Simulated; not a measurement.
# BGePH (doublet): the correlation ladder at distance Ge2–H4 = 2.868 Å, cc-pVDZ

Aim: climb from Hartree-Fock through coupled cluster and multireference methods for BGePH (doublet) at one geometry and basis, and see what each rung misses.

The runs use an electronic-structure code, Gaussian basis; cc-pVDZ, core rule «outside noble gas», up to 20 orbitals frozen.

Plan: UHF; CCSD(T) on ROHF; CCSD(T) on UHF; BCCD(T) on ROHF; CISD; CCSDT(Q) on ROHF; CCSDT(Q) on UHF; CASSCF and MRCISD+Q, 3 electrons in 3 orbitals; CASSCF and NEVPT2, 3 electrons in 3 orbitals; CASSCF and MRCISD+Q, 9 electrons in 9 orbitals; CASSCF and NEVPT2, 9 electrons in 9 orbitals.

21 further runs of the same task are left out: 2 for a mislabelled method, 13 that didn't finish, 6 set aside as unsound or not needed.

### 1 What is computed

The geometry derives from a PBE0/def2-TZVP stationary point (not a proven minimum). One bond is set to the value named and the two fragments are kept rigid. No spin-orbit coupling is included. The filled d shell of Ge may be among the frozen orbitals whatever the setting's name suggests; the logs give the count.

4 atoms, charge 0, spin multiplicity 2.

Atoms are counted from 1 here; the program's logs count them from 0.

Bond lengths: B1–Ge2 2.043 Å, B1–P3 1.739 Å, Ge2–P3 2.391 Å. Angles: Ge2–B1–P3 78.0°, B1–Ge2–P3 45.3°, B1–P3–Ge2 56.7°.

As a file:

```xyz
4

B     0.0000   -1.2583   -0.8065
Ge    0.0000    0.0218    0.7852
P     0.0000    0.2941   -1.5906
H     0.0000    2.8855    0.9417
```

In the tables R marks a restricted open-shell determinant and U an unrestricted one; 'pair' is the active space of 3 electrons in 3 orbitals; 'frontier' is the active space of 9 electrons in 9 orbitals; energies count from the table's Hartree-Fock row.

### 2 UHF

The input, in.yaml:

```yaml
crystal:
  periodic: [false, false, false]
  atoms:
    - {symbol: B, position_ang: [0.000000, -1.258328, -0.806537]}
    - {symbol: Ge, position_ang: [0.000000, 0.021824, 0.785204]}
    - {symbol: P, position_ang: [0.000000, 0.294121, -1.590604]}
    - {symbol: H, position_ang: [0.000000, 2.885548, 0.941750]}
basis:
  gaussian: {orbitals: cc-pVDZ}
magnetization: {spin_polarized: true, initial_magnetization: 1}
hamiltonian: {xc: hf}
output: {orbitals: {seedname: orbitals}}
```

Launch:

```
$ dft run in.yaml --threads 1 --pin off --events-out ev --progress --plain --max-ram 2393MiB
```

Output:

```text
Functional definition: HF
  name "HF"
  cite "Fock, Z. Phys. 61, 126 (1930) doi:10.1007/BF01340294"
  parent pbe
  exchange = exact_x
  correlation = 0
698 factors; integrals over basis functions are off by at most 8.0e-4 eV
mean field evaluation 1: about -66424.3536 eV, gradient 1.0e1 eV
mean field evaluation 2: about -66424.3914 eV, gradient 1.0e1 eV
mean field evaluation 4: about -66426.3876 eV, gradient 4.2e0 eV
mean field evaluation 8: about -66427.7727 eV, gradient 6.5e-1 eV
mean field evaluation 16: about -66427.8264 eV, gradient 1.1e-4 eV
mean field evaluation 32: about -66427.8261 eV, gradient 1.2e-1 eV
mean field evaluation 64: about -66427.7380 eV, gradient 5.9e-1 eV
mean field evaluation 96: about -66427.6308 eV, gradient 1.2e0 eV
mean field evaluation 128: about -66427.7038 eV, gradient 8.7e-1 eV
mean field evaluation 160: about -66427.1551 eV, gradient 2.2e0 eV
mean field evaluation 192: about -66427.6531 eV, gradient 1.3e-1 eV
mean field evaluation 224: about -66427.8206 eV, gradient 1.8e-1 eV
mean field evaluation 256: about -66417.1137 eV, gradient 1.5e1 eV
mean field evaluation 288: about -66425.9241 eV, gradient 1.4e0 eV
mean field -66427.82641600 eV, -2441.1775943902 hartree, gradient 2.1e-5 eV, S^2 1.314222; 10 other end points of the search recorded, 0 dependent functions left out
reference -66427.82641600 eV, -2441.1775943902 hartree; 27, 26 occupied and 37, 38 virtual orbitals, 698 factors
Total energy: -66427.82641600 eV, -2441.1775943902 hartree
```

Wall time 23 s (1 thread of AMD EPYC 7R43, shared host).

From the report: ⟨S²⟩ of the determinant 1.314 (pure doublet: 0.75). The determinant is far from a pure spin state, so its energy mixes those of several spin states (harmless only where they are near-degenerate, as at dissociation).

### 3 CCSD(T) on ROHF

in.yaml, as its differences from that of step 2:

```diff
@@ -9,4 +9,3 @@
   gaussian: {orbitals: cc-pVDZ}
-magnetization: {spin_polarized: true, initial_magnetization: 1}
-hamiltonian: {xc: hf}
-output: {orbitals: {seedname: orbitals}}
+magnetization: {spin_polarized: false, initial_magnetization: 1}
+correlation: {method: ccsd_t, electrons: outside_noble_gas}
```

Launched as before.

Output, cut to the lines that bear on the results:

```text
Functional definition: HF
  name "HF"
  cite "Fock, Z. Phys. 61, 126 (1930) doi:10.1007/BF01340294"
  parent pbe
[...]
698 factors; integrals over basis functions are off by at most 8.0e-4 eV
[...]
mean field -66427.53595373 eV, -2441.1669200985 hartree, gradient 1.5e-6 eV, S^2 0.750000; 4 other end points of the search recorded, 0 dependent functions left out
[...]
determinant -66427.53595373 eV, -2441.1669200985 hartree, with singles and doubles -66435.47793138 eV, -2441.4587823940 hartree
determinant -66425.69635154 eV, -2441.0993159649 hartree, with singles and doubles -66435.01078441 eV, -2441.4416150593 hartree
determinant -66425.67953278 eV, -2441.0986978871 hartree, with singles and doubles -66435.21413680 eV, -2441.4490881220 hartree
determinant -66427.53595373 eV, -2441.1669200985 hartree, with singles and doubles -66435.48674852 eV, -2441.4591064179 hartree
determinant -66425.69635154 eV, -2441.0993159649 hartree, with singles and doubles -66435.37717051 eV, -2441.4550795002 hartree
determinant -66425.67953278 eV, -2441.0986978871 hartree, with singles and doubles -66435.41077918 eV, -2441.4563145961 hartree
[...]
unrestricted determinant -66427.82641600 eV, -2441.1775943902 hartree, S^2 1.3142
20 core orbitals not correlated: weight in the atoms' cores, before any rotation towards them, 1.000 or more for the frozen orbitals, at most 0.000 for the correlated occupied ones
reference -66427.53595373 eV, -2441.1669200985 hartree; 7, 6 occupied and 37, 38 virtual orbitals, 698 factors
second order -7.27890943 eV of doubles, -0.00463754 eV of singles
cycle   1  -7.95079692 eV  change   -2.1e-6 eV  update   3.4e-6
perturbative correction -0.55192983 eV, -0.0202830471 hartree
Total energy: -66436.03868048 eV, -2441.4793895431 hartree
```

Wall time 32 s (1 thread of AMD EPYC 7R43, shared host).

From the report: correlation -8.5027 eV; T1 0.034; largest double amplitude 0.08.

### 4 CCSD(T) on UHF

in.yaml, as its differences from that of step 3:

```diff
@@ -9,3 +9,3 @@
   gaussian: {orbitals: cc-pVDZ}
-magnetization: {spin_polarized: false, initial_magnetization: 1}
+magnetization: {spin_polarized: true, initial_magnetization: 1}
 correlation: {method: ccsd_t, electrons: outside_noble_gas}
```

The command is unchanged.

Output, cut to the lines that bear on the results:

```text
Functional definition: HF
  name "HF"
  cite "Fock, Z. Phys. 61, 126 (1930) doi:10.1007/BF01340294"
  parent pbe
[...]
698 factors; integrals over basis functions are off by at most 8.0e-4 eV
[...]
mean field -66427.82641600 eV, -2441.1775943902 hartree, gradient 7.6e-6 eV, S^2 1.314221; 24 other end points of the search recorded, 0 dependent functions left out
determinant -66427.82641600 eV, -2441.1775943902 hartree, with singles and doubles -66435.43935584 eV, -2441.4573647691 hartree
determinant -66427.65725685 eV, -2441.1713779061 hartree, with singles and doubles -66435.35639433 eV, -2441.4543159897 hartree
determinant -66427.31906282 eV, -2441.1589495045 hartree, with singles and doubles -66434.63155801 eV, -2441.4276787464 hartree
determinant -66426.30636410 eV, -2441.1217335131 hartree, with singles and doubles -66433.84217778 eV, -2441.3986695579 hartree
[...]
determinant -66427.82641600 eV, -2441.1775943902 hartree, with singles and doubles -66435.48240897 eV, -2441.4589469421 hartree
determinant -66427.65725685 eV, -2441.1713779061 hartree, with singles and doubles -66435.43539099 eV, -2441.4572190633 hartree
determinant -66427.54029326 eV, -2441.1670795732 hartree, with singles and doubles -66435.47068477 eV, -2441.4585160859 hartree
determinant -66427.54029326 eV, -2441.1670795732 hartree, with singles and doubles -66435.48261300 eV, -2441.4589544403 hartree
20 core orbitals not correlated: weight in the atoms' cores, before any rotation towards them, 1.000 or more for the frozen orbitals, at most 0.000 for the correlated occupied ones
reference -66427.82641600 eV, -2441.1775943902 hartree; 7, 6 occupied and 37, 38 virtual orbitals, 698 factors
second order -6.72821910 eV of doubles, -0.00000000 eV of singles
cycle   1  -7.65598862 eV  change    4.3e-6 eV  update   4.6e-6
perturbative correction -0.51599813 eV, -0.0189625815 hartree
Total energy: -66435.99840275 eV, -2441.4779093640 hartree
```

It took 63 s on 1 thread of AMD EPYC 7R43, shared host.

From the report: ⟨S²⟩ of the determinant 1.314 (pure doublet: 0.75); correlation -8.1720 eV; T1 0.065; largest double amplitude 0.08. The determinant is far from a pure spin state, so its energy mixes those of several spin states (harmless only where they are near-degenerate, as at dissociation).

### 5 BCCD(T) on ROHF

in.yaml, as its differences from that of step 4:

```diff
@@ -9,3 +9,3 @@
   gaussian: {orbitals: cc-pVDZ}
-magnetization: {spin_polarized: true, initial_magnetization: 1}
-correlation: {method: ccsd_t, electrons: outside_noble_gas}
+magnetization: {spin_polarized: false, initial_magnetization: 1}
+correlation: {method: bccd_t, electrons: outside_noble_gas}
```

Same command.

Output, cut to the lines that bear on the results:

```text
Functional definition: HF
  name "HF"
  cite "Fock, Z. Phys. 61, 126 (1930) doi:10.1007/BF01340294"
  parent pbe
[...]
698 factors; integrals over basis functions are off by at most 8.0e-4 eV
[...]
mean field -66427.53595373 eV, -2441.1669200985 hartree, gradient 1.5e-6 eV, S^2 0.750000; 4 other end points of the search recorded, 0 dependent functions left out
[...]
determinant -66427.53595373 eV, -2441.1669200985 hartree, with singles and doubles -66435.47793138 eV, -2441.4587823940 hartree
determinant -66425.69635154 eV, -2441.0993159649 hartree, with singles and doubles -66435.01078441 eV, -2441.4416150593 hartree
determinant -66425.67953278 eV, -2441.0986978871 hartree, with singles and doubles -66435.21413680 eV, -2441.4490881220 hartree
determinant -66427.53595373 eV, -2441.1669200985 hartree, with singles and doubles -66435.48674852 eV, -2441.4591064179 hartree
determinant -66425.69635154 eV, -2441.0993159649 hartree, with singles and doubles -66435.37717051 eV, -2441.4550795002 hartree
determinant -66425.67953278 eV, -2441.0986978871 hartree, with singles and doubles -66435.41077918 eV, -2441.4563145961 hartree
[...]
unrestricted determinant -66427.82641600 eV, -2441.1775943902 hartree, S^2 1.3142
20 core orbitals not correlated: weight in the atoms' cores, before any rotation towards them, 1.000 or more for the frozen orbitals, at most 0.000 for the correlated occupied ones
reference -66427.53595373 eV, -2441.1669200985 hartree; 7, 6 occupied and 37, 38 virtual orbitals, 698 factors
second order -7.27890943 eV of doubles, -0.00463754 eV of singles
cycle   1  -7.91714170 eV  change    3.4e-2 eV  update   1.7e-2
[...]
cycle  16  -7.92675060 eV  change   -8.2e-6 eV  update   1.2e-5
perturbative correction -0.58152216 eV, -0.0213705451 hartree
Total energy: -66436.04422649 eV, -2441.4795933553 hartree
```

It took 31 s on 1 thread of AMD EPYC 7R43, shared host.

From the report: correlation -8.5083 eV; largest double amplitude 0.08.

### 6 CISD

in.yaml, as its differences from that of step 5:

```diff
@@ -10,2 +10,2 @@
 magnetization: {spin_polarized: false, initial_magnetization: 1}
-correlation: {method: bccd_t, electrons: outside_noble_gas}
+correlation: {active_space: {ras: {orbitals: [6, 1, 37], electrons: 13, max_holes: 2, max_particles: 2}, fixed_orbitals: true}}
```

Same command.

Output:

```text
Functional definition: HF
  name "HF"
  cite "Fock, Z. Phys. 61, 126 (1930) doi:10.1007/BF01340294"
  parent pbe
  exchange = exact_x
  correlation = 0
698 factors; integrals over basis functions are off by at most 8.0e-4 eV
mean field evaluation 1: about -66424.3794 eV, gradient 1.2e1 eV
mean field evaluation 2: about -66424.4172 eV, gradient 1.2e1 eV
mean field evaluation 4: about -66425.9022 eV, gradient 3.7e0 eV
mean field evaluation 8: about -66427.1092 eV, gradient 4.6e0 eV
mean field evaluation 16: about -66427.5360 eV, gradient 3.8e-5 eV
mean field evaluation 32: about -66427.3877 eV, gradient 3.2e0 eV
mean field -66427.53595373 eV, -2441.1669200985 hartree, gradient 1.5e-6 eV, S^2 0.750000; 2 other end points of the search recorded, 0 dependent functions left out
reference -66427.53595373 eV, -2441.1669200985 hartree; 27, 26 occupied and 37, 38 virtual orbitals, 698 factors
state -66434.51257153 eV, -2441.4233060738 hartree
Total energy: -66434.51257153 eV, -2441.4233060738 hartree
```

Run time: 8 s. Hardware: 1 thread of AMD EPYC 7R43, shared host.

From the report: 67,617 determinants.

### 7 CCSDT(Q) on ROHF

in.yaml, as its differences from that of step 6:

```diff
@@ -10,2 +10,2 @@
 magnetization: {spin_polarized: false, initial_magnetization: 1}
-correlation: {active_space: {ras: {orbitals: [6, 1, 37], electrons: 13, max_holes: 2, max_particles: 2}, fixed_orbitals: true}}
+correlation: {method: ccsdt_q, electrons: outside_noble_gas}
```

Launched as before.

Output, cut to the lines that bear on the results:

```text
Functional definition: HF
  name "HF"
  cite "Fock, Z. Phys. 61, 126 (1930) doi:10.1007/BF01340294"
  parent pbe
[...]
1252 factors; integrals over basis functions are off by at most 2.0e-7 eV
[...]
mean field -66427.53607888 eV, -2441.1669246979 hartree, gradient 1.2e-6 eV, S^2 0.750000; 4 other end points of the search recorded, 0 dependent functions left out
[...]
determinant -66427.53607888 eV, -2441.1669246979 hartree, with singles and doubles -66435.47805447 eV, -2441.4587869174 hartree
determinant -66425.69646615 eV, -2441.0993201770 hartree, with singles and doubles -66435.01088620 eV, -2441.4416188002 hartree
determinant -66425.67964938 eV, -2441.0987021720 hartree, with singles and doubles -66435.21425430 eV, -2441.4490924399 hartree
determinant -66427.53607888 eV, -2441.1669246979 hartree, with singles and doubles -66435.48687139 eV, -2441.4591109332 hartree
determinant -66425.69646615 eV, -2441.0993201770 hartree, with singles and doubles -66435.37729212 eV, -2441.4550839693 hartree
determinant -66425.67964938 eV, -2441.0987021720 hartree, with singles and doubles -66435.41090171 eV, -2441.4563190989 hartree
unrestricted determinant -66427.82653553 eV, -2441.1775987828 hartree, S^2 1.3142
20 core orbitals not correlated: weight in the atoms' cores, before any rotation towards them, 1.000 or more for the frozen orbitals, at most 0.000 for the correlated occupied ones
reference -66427.53607888 eV, -2441.1669246979 hartree; 7, 6 occupied and 37, 38 virtual orbitals, 1252 factors
second order -7.27892621 eV of doubles, -0.00463750 eV of singles
cycle   1  -7.49302105 eV  change   -2.1e-1 eV  update   1.4e-1
[...]
cycle  34  -8.53128821 eV  change    5.1e-7 eV  update   1.4e-6
perturbative correction -0.05835332 eV, -0.0021444451 hartree
Total energy: -66436.12572042 eV, -2441.4825882021 hartree
```

It took 2.3 min on 1 thread of AMD EPYC 7R43, shared host; peak memory 0.87 GiB.

From the report: correlation -8.5896 eV; T1 0.039; largest double amplitude 0.10.

### 8 CCSDT(Q) on UHF

in.yaml, as its differences from that of step 7:

```diff
@@ -9,3 +9,3 @@
   gaussian: {orbitals: cc-pVDZ}
-magnetization: {spin_polarized: false, initial_magnetization: 1}
+magnetization: {spin_polarized: true, initial_magnetization: 1}
 correlation: {method: ccsdt_q, electrons: outside_noble_gas}
```

The command is unchanged.

Output, cut to the lines that bear on the results:

```text
Functional definition: HF
  name "HF"
  cite "Fock, Z. Phys. 61, 126 (1930) doi:10.1007/BF01340294"
  parent pbe
[...]
1252 factors; integrals over basis functions are off by at most 2.0e-7 eV
[...]
mean field -66427.82653553 eV, -2441.1775987828 hartree, gradient 2.4e-6 eV, S^2 1.314217; 24 other end points of the search recorded, 0 dependent functions left out
determinant -66427.82653553 eV, -2441.1775987828 hartree, with singles and doubles -66435.43947689 eV, -2441.4573692175 hartree
determinant -66427.65738816 eV, -2441.1713827315 hartree, with singles and doubles -66435.35651793 eV, -2441.4543205320 hartree
determinant -66427.31918790 eV, -2441.1589541013 hartree, with singles and doubles -66434.63167867 eV, -2441.4276831806 hartree
determinant -66426.30649363 eV, -2441.1217382731 hartree, with singles and doubles -66433.84230643 eV, -2441.3986742857 hartree
[...]
determinant -66427.65738816 eV, -2441.1713827315 hartree, with singles and doubles -66435.43551386 eV, -2441.4572235789 hartree
determinant -66427.54041898 eV, -2441.1670841933 hartree, with singles and doubles -66435.47080669 eV, -2441.4585205664 hartree
determinant -66427.54041898 eV, -2441.1670841933 hartree, with singles and doubles -66435.48273418 eV, -2441.4589588937 hartree
20 core orbitals not correlated: weight in the atoms' cores, before any rotation towards them, 1.000 or more for the frozen orbitals, at most 0.000 for the correlated occupied ones
reference -66427.82653553 eV, -2441.1775987828 hartree; 7, 6 occupied and 37, 38 virtual orbitals, 1252 factors
second order -6.72823845 eV of doubles, -0.00000000 eV of singles
cycle   1  -7.06190539 eV  change   -3.3e-1 eV  update   1.3e-1
[...]
cycle  37  -8.24232330 eV  change   -1.6e-7 eV  update   6.9e-7
perturbative correction -0.06702061 eV, -0.0024629620 hartree
Total energy: -66436.13587944 eV, -2441.4829615392 hartree
```

Run time: 3.2 min. Hardware: 1 thread of AMD EPYC 7R43, shared host; peak memory 0.68 GiB.

From the report: ⟨S²⟩ of the determinant 1.314 (pure doublet: 0.75); correlation -8.3093 eV; T1 0.079; largest double amplitude 0.11. The determinant is far from a pure spin state, so its energy mixes those of several spin states (harmless only where they are near-degenerate, as at dissociation).

### 9 CASSCF and MRCISD+Q, 3 electrons in 3 orbitals

in.yaml, as its differences from that of step 8:

```diff
@@ -9,3 +9,3 @@
   gaussian: {orbitals: cc-pVDZ}
-magnetization: {spin_polarized: true, initial_magnetization: 1}
-correlation: {method: ccsdt_q, electrons: outside_noble_gas}
+magnetization: {spin_polarized: false, initial_magnetization: 1}
+correlation: {method: fic_mrcisd_q, electrons: outside_noble_gas, active_space: {window: {electrons: 3, orbitals: 3}}}
```

Launched as before.

Output, cut to the lines that bear on the results:

```text
Functional definition: HF
  name "HF"
  cite "Fock, Z. Phys. 61, 126 (1930) doi:10.1007/BF01340294"
  parent pbe
[...]
698 factors; integrals over basis functions are off by at most 8.0e-4 eV
[...]
mean field -66427.53595373 eV, -2441.1669200985 hartree, gradient 1.5e-6 eV, S^2 0.750000; 2 other end points of the search recorded, 0 dependent functions left out
reference -66427.53595373 eV, -2441.1669200985 hartree; 27, 26 occupied and 37, 38 virtual orbitals, 698 factors
state -66428.20423748 eV, -2441.1914790735 hartree
contracted CI cycle   1: correlation 0.00000000 eV, 0.0000000000 hartree, residual 1.80e1 eV
contracted CI cycle   2: correlation -6.26500148 eV, -0.2302345579 hartree, residual 3.48e0 eV
contracted CI cycle   3: correlation -6.53823598 eV, -0.2402757406 hartree, residual 9.51e-1 eV
contracted CI cycle   4: correlation -6.55880811 eV, -0.2410317523 hartree, residual 3.07e-1 eV
contracted CI cycle   5: correlation -6.56129898 eV, -0.2411232901 hartree, residual 1.13e-1 eV
contracted CI cycle   6: correlation -6.56165418 eV, -0.2411363433 hartree, residual 4.17e-2 eV
contracted CI cycle   7: correlation -6.56170604 eV, -0.2411382494 hartree, residual 1.69e-2 eV
contracted CI cycle   8: correlation -6.56171413 eV, -0.2411385467 hartree, residual 6.77e-3 eV
contracted CI cycle   9: correlation -6.56171548 eV, -0.2411385963 hartree, residual 2.86e-3 eV
contracted CI cycle  10: correlation -6.56171570 eV, -0.2411386042 hartree, residual 1.12e-3 eV
state -66428.20423748 eV, -2441.1914790735 hartree; corrected -66435.79298738 eV, -2441.4703604885 hartree
Total energy: -66435.79298738 eV, -2441.4703604885 hartree
```

It took 6.5 s on 1 thread of AMD EPYC 7R43, shared host.

From the report: 9 determinants; active occupations 1.87, 1.00, 0.12.

### 10 CASSCF and NEVPT2, 3 electrons in 3 orbitals

in.yaml, as its differences from that of step 9:

```diff
@@ -10,2 +10,2 @@
 magnetization: {spin_polarized: false, initial_magnetization: 1}
-correlation: {method: fic_mrcisd_q, electrons: outside_noble_gas, active_space: {window: {electrons: 3, orbitals: 3}}}
+correlation: {method: sc_nevpt2, electrons: outside_noble_gas, active_space: {window: {electrons: 3, orbitals: 3}}}
```

Same command.

Output:

```text
Functional definition: HF
  name "HF"
  cite "Fock, Z. Phys. 61, 126 (1930) doi:10.1007/BF01340294"
  parent pbe
  exchange = exact_x
  correlation = 0
698 factors; integrals over basis functions are off by at most 8.0e-4 eV
mean field evaluation 1: about -66424.3794 eV, gradient 1.2e1 eV
mean field evaluation 2: about -66424.4172 eV, gradient 1.2e1 eV
mean field evaluation 4: about -66425.9022 eV, gradient 3.7e0 eV
mean field evaluation 8: about -66427.1092 eV, gradient 4.6e0 eV
mean field evaluation 16: about -66427.5360 eV, gradient 3.8e-5 eV
mean field evaluation 32: about -66427.3877 eV, gradient 3.2e0 eV
mean field -66427.53595373 eV, -2441.1669200985 hartree, gradient 1.5e-6 eV, S^2 0.750000; 2 other end points of the search recorded, 0 dependent functions left out
reference -66427.53595373 eV, -2441.1669200985 hartree; 27, 26 occupied and 37, 38 virtual orbitals, 698 factors
state -66428.20423748 eV, -2441.1914790735 hartree
state -66428.20423748 eV, -2441.1914790735 hartree; corrected -66434.87568437 eV, -2441.4366502244 hartree
Total energy: -66434.87568437 eV, -2441.4366502244 hartree
```

It took 6 s on 1 thread of AMD EPYC 7R43, shared host.

From the report: 9 determinants; active occupations 1.87, 1.00, 0.12.

(Continued in part 2 of 2.)
